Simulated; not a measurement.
# AlGaPH (quintet): one geometry, many settings

What do other methods and options give for AlGaPH (quintet) at this geometry, and how long do they take?

The runs use an electronic-structure code, Gaussian basis; the settings change from run to run.

32 further runs of the same task are left out: 1 for a known fault of the program, 17 that didn't finish, 14 set aside as unsound or not needed.

**1. The geometry**

The geometry is a PBE0/def2-TZVP stationary point (not a proven minimum) of the parent state, kept for this charge and spin. No spin-orbit coupling is included. The filled d shell of Ga may be among the frozen orbitals whatever the setting's name suggests; the logs give the count.

4 atoms, charge 0, spin multiplicity 5.

Atoms are counted from 1 here; the program's logs count them from 0.

Bond lengths: Al1–Ga2 2.468 Å, Ga2–P3 2.169 Å, P3–H4 1.431 Å. Angles: Al1–Ga2–P3 177.4°, Ga2–P3–H4 87.2°.

**2. CCSD on ROHF/def2-mTZVP**

in.yaml

```yaml
crystal:
  periodic: [false, false, false]
  atoms:
    - {symbol: Al, position_ang: [0.000119, -0.314755, 2.933144]}
    - {symbol: Ga, position_ang: [-0.000347, -0.308821, 0.465010]}
    - {symbol: P, position_ang: [0.000099, -0.403705, -1.702288]}
    - {symbol: H, position_ang: [0.000128, 1.027280, -1.695867]}
basis:
  gaussian: {orbitals: def2-mTZVP, fitting: {mean_field: def2-universal-jkfit}}
magnetization: {spin_polarized: false, initial_magnetization: 4}
correlation: {method: ccsd, electrons: outside_noble_gas}
output: {forces: true}
```

The run is started by

```sh
> dft run in.yaml --threads 1 --pin off --events-out ev --progress --plain --max-ram 2393MiB
```

The program printed (excerpt; [...] marks lines left out):

```text
Functional definition: HF
  name "HF"
  cite "Fock, Z. Phys. 61, 126 (1930) doi:10.1007/BF01340294"
  parent pbe
[...]
540 factors; integrals over basis functions are off by at most 6.9e-1 eV
[...]
mean field -68202.60064575 eV, -2506.3993443482 hartree, gradient 1.7e-6 eV, S^2 6.000000; 6 other end points of the search recorded, 0 dependent functions left out
[...]
determinant -68202.60064575 eV, -2506.3993443482 hartree, with singles and doubles -68208.16612131 eV, -2506.6038718025 hartree
determinant -68200.90036626 eV, -2506.3368602294 hartree, with singles and doubles -68206.23499357 eV, -2506.5329041670 hartree
determinant -68200.87336392 eV, -2506.3358679117 hartree, with singles and doubles -68206.45212964 eV, -2506.5408837705 hartree
determinant -68200.59258554 eV, -2506.3255494966 hartree, with singles and doubles -68205.90713547 eV, -2506.5208556041 hartree
determinant -68199.98505465 eV, -2506.3032231481 hartree, with singles and doubles -68205.77011593 eV, -2506.5158202291 hartree
24 core orbitals not correlated: weight in the atoms' cores, before any rotation towards them, 0.994 or more for the frozen orbitals, at most 0.005 for the correlated occupied ones
reference -68202.60064575 eV, -2506.3993443482 hartree; 8, 4 occupied and 51, 55 virtual orbitals, 540 factors
second order -4.49265922 eV of doubles, -0.08480636 eV of singles
cycle   1  -5.55618242 eV  change   -1.5e-1 eV  update   2.1e-2
[...]
cycle  14  -5.58351656 eV  change    9.1e-9 eV  update   2.2e-7
[...]
Total energy: -68208.18416231 eV, -2506.6045347970 hartree
Atom 0 at     0.000119    -0.314755     2.933144 Å, force    -0.000276     0.000432    -0.940748 eV/Å
Atom 1 at    -0.000347    -0.308821     0.465010 Å, force    -0.000223    -0.026539     3.895675 eV/Å
Atom 2 at     0.000099    -0.403705    -1.702288 Å, force     0.000457    -0.093130    -2.716834 eV/Å
Atom 3 at     0.000128     1.027280    -1.695867 Å, force     0.000043     0.119237    -0.238093 eV/Å
Dipole moment:     0.000021     0.102207    -0.126421 e Å
```

Wall time 21 s (1 thread of Arm Neoverse V1, shared host); peak memory 0.26 GiB.

From the report: correlation -5.5835 eV; T1 0.044; largest double amplitude 0.08.

**3. CASCI(4,6)/STO-3G**

in.yaml, as its differences from that of step 2:

```diff
@@ -8,5 +8,4 @@
 basis:
-  gaussian: {orbitals: def2-mTZVP, fitting: {mean_field: def2-universal-jkfit}}
+  gaussian: {orbitals: STO-3G, point_charges: [{charge: -0.50, position_ang: [2.952, -0.409, -0.806]}]}
 magnetization: {spin_polarized: false, initial_magnetization: 4}
-correlation: {method: ccsd, electrons: outside_noble_gas}
-output: {forces: true}
+correlation: {active_space: {window: {electrons: 4, orbitals: 6}, fixed_orbitals: true, states: [{multiplicity: 5, weights: [0.5, 1, 1, 1]}]}}
```

The command is unchanged.

The program printed (excerpt; [...] marks lines left out):

```text
Functional definition: HF
  name "HF"
  cite "Fock, Z. Phys. 61, 126 (1930) doi:10.1007/BF01340294"
  parent pbe
[...]
547 factors; integrals over basis functions are off by at most 3.6e-8 eV
[...]
mean field -67414.88380973 eV, -2477.4512845581 hartree, gradient 7.4e-10 eV, S^2 6.000000; 9 other end points of the search recorded, 0 dependent functions left out
reference -67414.88380973 eV, -2477.4512845581 hartree; 32, 28 occupied and 5, 9 virtual orbitals, 547 factors
state -67414.88995496 eV, -2477.4515103911 hartree
state -67407.97202216 eV, -2477.1972810498 hartree
state -67407.77760237 eV, -2477.1901362544 hartree
state -67407.19933614 eV, -2477.1688853624 hartree
Total energy: -67408.68398233 eV, -2477.2234451035 hartree
```

Wall time 6 s (1 thread of Arm Neoverse V1, shared host).

From the report: 15 determinants; active occupations (of the averaged states) 1.00, 1.00, 0.70, 0.56, 0.44, 0.30.

**4. MRCISD+Q(6,6)/STO-3G**

in.yaml

```yaml
crystal:
  periodic: [false, false, false]
  atoms:
    - {symbol: Al, position_ang: [0.000119, -0.314755, 2.933144]}
    - {symbol: Ga, position_ang: [-0.000347, -0.308821, 0.465010]}
    - {symbol: P, position_ang: [0.000099, -0.403705, -1.702288]}
    - {symbol: H, position_ang: [0.000128, 1.027280, -1.695867]}
basis:
  gaussian: {orbitals: STO-3G}
magnetization: {spin_polarized: false, initial_magnetization: 4}
correlation: {method: fic_mrcisd_q, electrons: valence, active_space: {window: {electrons: 6, orbitals: 6}, states: [{multiplicity: 5, weights: [0.5, 0.5, 1]}], root: 2}}
```

The command is unchanged.

The program printed:

```text
Functional definition: HF
  name "HF"
  cite "Fock, Z. Phys. 61, 126 (1930) doi:10.1007/BF01340294"
  parent pbe
  exchange = exact_x
  correlation = 0
547 factors; integrals over basis functions are off by at most 3.6e-8 eV
mean field evaluation 1: about -67407.3402 eV, gradient 1.1e1 eV
mean field evaluation 2: about -67407.3650 eV, gradient 1.1e1 eV
mean field evaluation 4: about -67408.8451 eV, gradient 3.6e0 eV
mean field evaluation 8: about -67409.0737 eV, gradient 2.0e0 eV
mean field evaluation 16: about -67414.9021 eV, gradient 7.6e-1 eV
mean field evaluation 32: about -67415.0010 eV, gradient 2.9e-3 eV
mean field evaluation 64: about -67415.0010 eV, gradient 7.6e-4 eV
mean field evaluation 96: about -67415.0005 eV, gradient 7.2e-2 eV
mean field evaluation 128: about -67414.8554 eV, gradient 7.8e-2 eV
mean field evaluation 160: about -67409.2779 eV, gradient 8.7e-1 eV
mean field -67415.00102324 eV, -2477.4555920751 hartree, gradient 4.9e-8 eV, S^2 6.000000; 11 other end points of the search recorded, 0 dependent functions left out
[... 1 line left out ...]
state -67415.16634874 eV, -2477.4616676753 hartree
state -67413.28196435 eV, -2477.3924178261 hartree
state -67412.17057323 eV, -2477.3515749560 hartree
contracted CI cycle   1: correlation 0.00000000 eV, 0.0000000000 hartree, residual 7.62e0 eV
contracted CI cycle   2: correlation -1.97009641 eV, -0.0723997077 hartree, residual 1.70e0 eV
contracted CI cycle   3: correlation -2.07608303 eV, -0.0762946442 hartree, residual 6.02e-1 eV
contracted CI cycle   4: correlation -2.08839295 eV, -0.0767470253 hartree, residual 2.35e-1 eV
contracted CI cycle   5: correlation -2.09010887 eV, -0.0768100841 hartree, residual 1.08e-1 eV
contracted CI cycle   6: correlation -2.09049387 eV, -0.0768242327 hartree, residual 7.21e-2 eV
contracted CI cycle   7: correlation -2.09076752 eV, -0.0768342893 hartree, residual 6.78e-2 eV
contracted CI cycle   8: correlation -2.09094359 eV, -0.0768407598 hartree, residual 4.56e-2 eV
contracted CI cycle   9: correlation -2.09100614 eV, -0.0768430582 hartree, residual 2.44e-2 eV
contracted CI cycle  10: correlation -2.09102475 eV, -0.0768437422 hartree, residual 1.46e-2 eV
contracted CI cycle  11: correlation -2.09103270 eV, -0.0768440342 hartree, residual 1.02e-2 eV
contracted CI cycle  12: correlation -2.09103728 eV, -0.0768442027 hartree, residual 6.89e-3 eV
contracted CI cycle  13: correlation -2.09103911 eV, -0.0768442700 hartree, residual 4.84e-3 eV
contracted CI cycle  14: correlation -2.09103994 eV, -0.0768443005 hartree, residual 3.25e-3 eV
contracted CI cycle  15: correlation -2.09104033 eV, -0.0768443147 hartree, residual 2.17e-3 eV
state -67415.16634874 eV, -2477.4616676753 hartree; corrected -67417.45012889 eV, -2477.5455950476 hartree
contracted CI cycle   1: correlation 0.00000000 eV, 0.0000000000 hartree, residual 7.93e0 eV
contracted CI cycle   2: correlation -2.11618818 eV, -0.0777684812 hartree, residual 1.74e0 eV
contracted CI cycle   3: correlation -2.24417137 eV, -0.0824717765 hartree, residual 5.94e-1 eV
contracted CI cycle   4: correlation -2.26164697 eV, -0.0831139930 hartree, residual 3.08e-1 eV
contracted CI cycle   5: correlation -2.26684362 eV, -0.0833049664 hartree, residual 1.73e-1 eV
contracted CI cycle   6: correlation -2.26816289 eV, -0.0833534490 hartree, residual 9.24e-2 eV
contracted CI cycle   7: correlation -2.26852308 eV, -0.0833666857 hartree, residual 5.56e-2 eV
contracted CI cycle   8: correlation -2.26865892 eV, -0.0833716776 hartree, residual 4.40e-2 eV
contracted CI cycle   9: correlation -2.26875506 eV, -0.0833752108 hartree, residual 3.80e-2 eV
contracted CI cycle  10: correlation -2.26883865 eV, -0.0833782825 hartree, residual 3.61e-2 eV
contracted CI cycle  11: correlation -2.26891332 eV, -0.0833810266 hartree, residual 3.42e-2 eV
contracted CI cycle  12: correlation -2.26899475 eV, -0.0833840191 hartree, residual 3.53e-2 eV
contracted CI cycle  13: correlation -2.26907818 eV, -0.0833870851 hartree, residual 3.62e-2 eV
[... 708 lines left out ...]
contracted CI cycle 258: correlation -2.52745558 eV, -0.0928822794 hartree, residual 9.93e-1 eV
contracted CI cycle 259: correlation -2.57116760 eV, -0.0944886665 hartree, residual 9.33e-1 eV
contracted CI cycle 260: correlation -2.63293278 eV, -0.0967584950 hartree, residual 1.38e0 eV
contracted CI cycle 261: correlation -2.41687343 eV, -0.0888184604 hartree, residual 1.80e0 eV
contracted CI cycle 262: correlation -2.50039115 eV, -0.0918876799 hartree, residual 1.27e0 eV
contracted CI cycle 263: correlation -2.60386045 eV, -0.0956901065 hartree, residual 1.42e0 eV
contracted CI cycle 264: correlation -2.73843880 eV, -0.1006357697 hartree, residual 2.19e0 eV
contracted CI cycle 265: correlation -2.39530252 eV, -0.0880257440 hartree, residual 1.78e0 eV
contracted CI cycle 266: correlation -2.49692052 eV, -0.0917601366 hartree, residual 1.16e0 eV
contracted CI cycle 267: correlation -2.55837478 eV, -0.0940185392 hartree, residual 1.31e0 eV
contracted CI cycle 268: correlation -2.22267177 eV, -0.0816816810 hartree, residual 2.25e0 eV
contracted CI cycle 269: correlation -2.36472068 eV, -0.0869018822 hartree, residual 1.61e0 eV
contracted CI cycle 270: correlation -2.52671173 eV, -0.0928549434 hartree, residual 2.09e0 eV
contracted CI cycle 271: correlation -2.83091987 eV, -0.1040343865 hartree, residual 2.51e0 eV
contracted CI cycle 272: correlation -2.17239461 eV, -0.0798340295 hartree, residual 2.50e0 eV
contracted CI cycle 273: correlation -2.34534513 eV, -0.0861898436 hartree, residual 1.62e0 eV
contracted CI cycle 274: correlation -2.49712837 eV, -0.0917677748 hartree, residual 2.16e0 eV
contracted CI cycle 275: correlation -3.01213016 eV, -0.1106937417 hartree, residual 3.36e0 eV
contracted CI cycle 276: correlation -2.20728160 eV, -0.0811161028 hartree, residual 2.07e0 eV
contracted CI cycle 277: correlation -2.33637340 eV, -0.0858601387 hartree, residual 1.23e0 eV
contracted CI cycle 278: correlation -2.43101080 eV, -0.0893379991 hartree, residual 1.91e0 eV
contracted CI cycle 279: correlation -2.99138356 eV, -0.1099313183 hartree, residual 3.52e0 eV
contracted CI cycle 280: correlation -2.21195882 eV, -0.0812879873 hartree, residual 1.87e0 eV
contracted CI cycle 281: correlation -2.32410378 eV, -0.0854092387 hartree, residual 1.30e0 eV
contracted CI cycle 282: correlation -2.50785968 eV, -0.0921621434 hartree, residual 2.78e0 eV
contracted CI cycle 283: correlation 4.33990717 eV, 0.1594886467 hartree, residual 1.43e1 eV
contracted CI cycle 284: correlation -2.68153449 eV, -0.0985445750 hartree, residual 2.05e0 eV
contracted CI cycle 285: correlation -2.99138118 eV, -0.1099312308 hartree, residual 3.62e0 eV
contracted CI cycle 286: correlation -2.37391284 eV, -0.0872396877 hartree, residual 2.01e0 eV
contracted CI cycle 287: correlation -2.45318199 eV, -0.0901527752 hartree, residual 8.31e-1 eV
contracted CI cycle 288: correlation -2.48059208 eV, -0.0911600774 hartree, residual 5.82e-1 eV
contracted CI cycle 289: correlation -2.53546832 eV, -0.0931767420 hartree, residual 1.16e0 eV
contracted CI cycle 290: correlation -2.60857897 eV, -0.0958635090 hartree, residual 1.25e0 eV
contracted CI cycle 291: correlation -2.66142725 eV, -0.0978056475 hartree, residual 9.57e-1 eV
contracted CI cycle 292: correlation -2.45930299 eV, -0.0903777179 hartree, residual 2.30e0 eV
contracted CI cycle 293: correlation -2.60438836 eV, -0.0957095068 hartree, residual 7.74e-1 eV
contracted CI cycle 294: correlation -2.61730445 eV, -0.0961841645 hartree, residual 4.57e-1 eV
contracted CI cycle 295: correlation -2.62774610 eV, -0.0965678882 hartree, residual 3.90e-1 eV
contracted CI cycle 296: correlation -2.67044298 eV, -0.0981369695 hartree, residual 1.60e0 eV
contracted CI cycle 297: correlation -2.59576476 eV, -0.0953925953 hartree, residual 9.04e-1 eV
contracted CI cycle 298: correlation -2.61409672 eV, -0.0960662827 hartree, residual 4.24e-1 eV
contracted CI cycle 299: correlation -2.63161622 eV, -0.0967101122 hartree, residual 7.65e-1 eV
contracted CI cycle 300: correlation -2.67644004 eV, -0.0983573572 hartree, residual 1.40e0 eV
state -67409.37280665 eV, -2477.2487589303 hartree; corrected -67413.26372726 eV, -2477.3917476255 hartree
state -67415.16634874 eV, -2477.4616676753 hartree; corrected -67417.45012889 eV, -2477.5455950476 hartree
state -67413.28196435 eV, -2477.3924178261 hartree; corrected -67415.84058894 eV, -2477.4864455455 hartree
state -67412.17057323 eV, -2477.3515749560 hartree; corrected -67414.82637170 eV, -2477.4491737493 hartree
1 active orbitals were swapped for others, from the solution at -67413.09736582 eV, -2477.3856339552 hartree to that at -67413.19320483 eV, -2477.3891559739 hartree; typed "places" are swapped only where nearly empty or full, and so, without "given_window_search", are "orbital_numbers", "shells" and a window whose orbitals a file names under [Active]
Total energy: -67414.82637170 eV, -2477.4491737493 hartree
```

Run time: 35 s. Hardware: 1 thread of Arm Neoverse V1, shared host.

From the report: 36 determinants; active occupations (of the averaged states) 1.40, 1.24, 1.11, 1.00, 0.83, 0.42.

**5. BCCD(T) on ROHF/cc-pVDZ**

in.yaml

```yaml
crystal:
  periodic: [false, false, false]
  atoms:
    - {symbol: Al, position_ang: [0.000119, -0.314755, 2.933144]}
    - {symbol: Ga, position_ang: [-0.000347, -0.308821, 0.465010]}
    - {symbol: P, position_ang: [0.000099, -0.403705, -1.702288]}
    - {symbol: H, position_ang: [0.000128, 1.027280, -1.695867]}
basis:
  gaussian: {orbitals: cc-pVDZ}
magnetization: {spin_polarized: false, initial_magnetization: 4}
correlation: {method: bccd_t, electrons: outside_noble_gas}
scf: {lower_state_search: light}
output: {forces: true}
```

Same command.

The program printed (excerpt; [...] marks lines left out):

```text
Functional definition: HF
  name "HF"
  cite "Fock, Z. Phys. 61, 126 (1930) doi:10.1007/BF01340294"
  parent pbe
[...]
744 factors; integrals over basis functions are off by at most 9.7e-4 eV
[...]
mean field -68201.84487020 eV, -2506.3715701089 hartree, gradient 4.0e-6 eV, S^2 6.000000; 9 other end points of the search recorded, 0 dependent functions left out
[...]
determinant -68201.84487020 eV, -2506.3715701089 hartree, with singles and doubles -68207.83664037 eV, -2506.5917636013 hartree
determinant -68200.17584328 eV, -2506.3102345010 hartree, with singles and doubles -68205.91799987 eV, -2506.5212548635 hartree
determinant -68200.09418304 eV, -2506.3072335427 hartree, with singles and doubles -68206.10681181 eV, -2506.5281935744 hartree
determinant -68199.84568445 eV, -2506.2981013878 hartree, with singles and doubles -68205.56852861 eV, -2506.5084120315 hartree
24 core orbitals not correlated: weight in the atoms' cores, before any rotation towards them, 0.995 or more for the frozen orbitals, at most 0.004 for the correlated occupied ones
reference -68201.84487020 eV, -2506.3715701089 hartree; 8, 4 occupied and 36, 40 virtual orbitals, 744 factors
second order -4.85797102 eV of doubles, -0.08689704 eV of singles
cycle   1  -5.99807670 eV  change   -6.3e-3 eV  update   1.6e-2
[...]
cycle  16  -5.99446739 eV  change   -2.8e-8 eV  update   2.5e-7
perturbative correction -0.27360493 eV, -0.0100547958 hartree
[...]
Total energy: -68208.11294252 eV, -2506.6019175182 hartree
Atom 0 at     0.000119    -0.314755     2.933144 Å, force    -0.000245     0.004224    -0.644310 eV/Å
Atom 1 at    -0.000347    -0.308821     0.465010 Å, force    -0.000290    -0.005716     3.909458 eV/Å
Atom 2 at     0.000099    -0.403705    -1.702288 Å, force     0.000494    -0.211076    -3.051956 eV/Å
Atom 3 at     0.000128     1.027280    -1.695867 Å, force     0.000041     0.212567    -0.213192 eV/Å
Dipole moment:     0.000004     0.090135    -0.228878 e Å
```

Wall time 25 s (1 thread of Arm Neoverse V1, shared host); peak memory 0.3 GiB.

From the report: correlation -6.2681 eV; largest double amplitude 0.08.

**6. MP2 on ROHF/cc-pVDZ**

in.yaml, as its differences from that of step 5:

```diff
@@ -10,4 +10,5 @@
 magnetization: {spin_polarized: false, initial_magnetization: 4}
-correlation: {method: bccd_t, electrons: outside_noble_gas}
-scf: {lower_state_search: light}
+correlation: {method: mp2, electrons: valence}
+accuracy: high
+scf: {lower_state_search: off}
 output: {forces: true}
```

The command is unchanged.

The program printed (excerpt; [...] marks lines left out):

```text
Functional definition: HF
  name "HF"
  cite "Fock, Z. Phys. 61, 126 (1930) doi:10.1007/BF01340294"
  parent pbe
[...]
1401 factors; integrals over basis functions are off by at most 4.6e-9 eV
[...]
mean field -68201.84499368 eV, -2506.3715746467 hartree, gradient 2.4e-8 eV, S^2 6.000000; 0 other end points of the search recorded, 0 dependent functions left out
19 core orbitals not correlated: weight in the atoms' cores, before any rotation towards them, 1.000 or more for the frozen orbitals, at most 0.000 for the correlated occupied ones
reference -68201.84499368 eV, -2506.3715746467 hartree; 13, 9 occupied and 36, 40 virtual orbitals, 1401 factors
second order -5.43374228 eV of doubles, -0.08919842 eV of singles
[...]
Total energy: -68207.36793437 eV, -2506.5745389738 hartree
Atom 0 at     0.000119    -0.314755     2.933144 Å, force    -0.000342     0.002866    -1.182198 eV/Å
Atom 1 at    -0.000347    -0.308821     0.465010 Å, force    -0.000122    -0.012466     4.082142 eV/Å
Atom 2 at     0.000099    -0.403705    -1.702288 Å, force     0.000430    -0.032279    -2.693347 eV/Å
Atom 3 at     0.000128     1.027280    -1.695867 Å, force     0.000034     0.041878    -0.206596 eV/Å
Dipole moment:     0.000024     0.100024    -0.087960 e Å
Checks for a lower state left out: starts, cluster_reference, orbital_swaps, neighbouring_geometries, increment
```

Run time: 11 s. Hardware: 1 thread of Arm Neoverse V1, shared host.

**7. All runs side by side**

Where basis and cores are those of an earlier RCCSDT(Q)/cc-pVDZ run (-68208.1920 eV), and the state is the same kind, the miss against it is given.

| level | correlated | functions | energy (eV) | from RCCSDT(Q) (meV) | time |
| --- | --- | --- | --- | --- | --- |
| CCSD on ROHF/def2-mTZVP | outside noble gas | 83 | -68208.1842 |  | 21 s |
| CASCI(4,6)/STO-3G (mean of several states, beside a point charge) |  | 37 | -67408.6840 |  | 6 s |
| MRCISD+Q(6,6)/STO-3G (excited root 2 of an average) | valence | 37 | -67414.8264 |  | 35 s |
| BCCD(T) on ROHF/cc-pVDZ | outside noble gas | 68 | -68208.1129 | 79.1 | 25 s |
| MP2 on ROHF/cc-pVDZ | valence | 68 | -68207.3679 |  | 11 s |

**8. Outcome**

| quantity | value |
| --- | --- |
| runs | 5 |
| quickest | CASCI(4,6)/STO-3G (mean of several states, beside a point charge), 6 s |
| slowest | MRCISD+Q(6,6)/STO-3G (excited root 2 of an average), 35 s |

In words: Total energies in different bases, with other cores or another treatment of relativity can't be set against each other. MRCISD+Q(6,6)/STO-3G (excited root 2 of an average) took 6 times as long as CASCI(4,6)/STO-3G (mean of several states, beside a point charge); the jobs differ in more than the method.
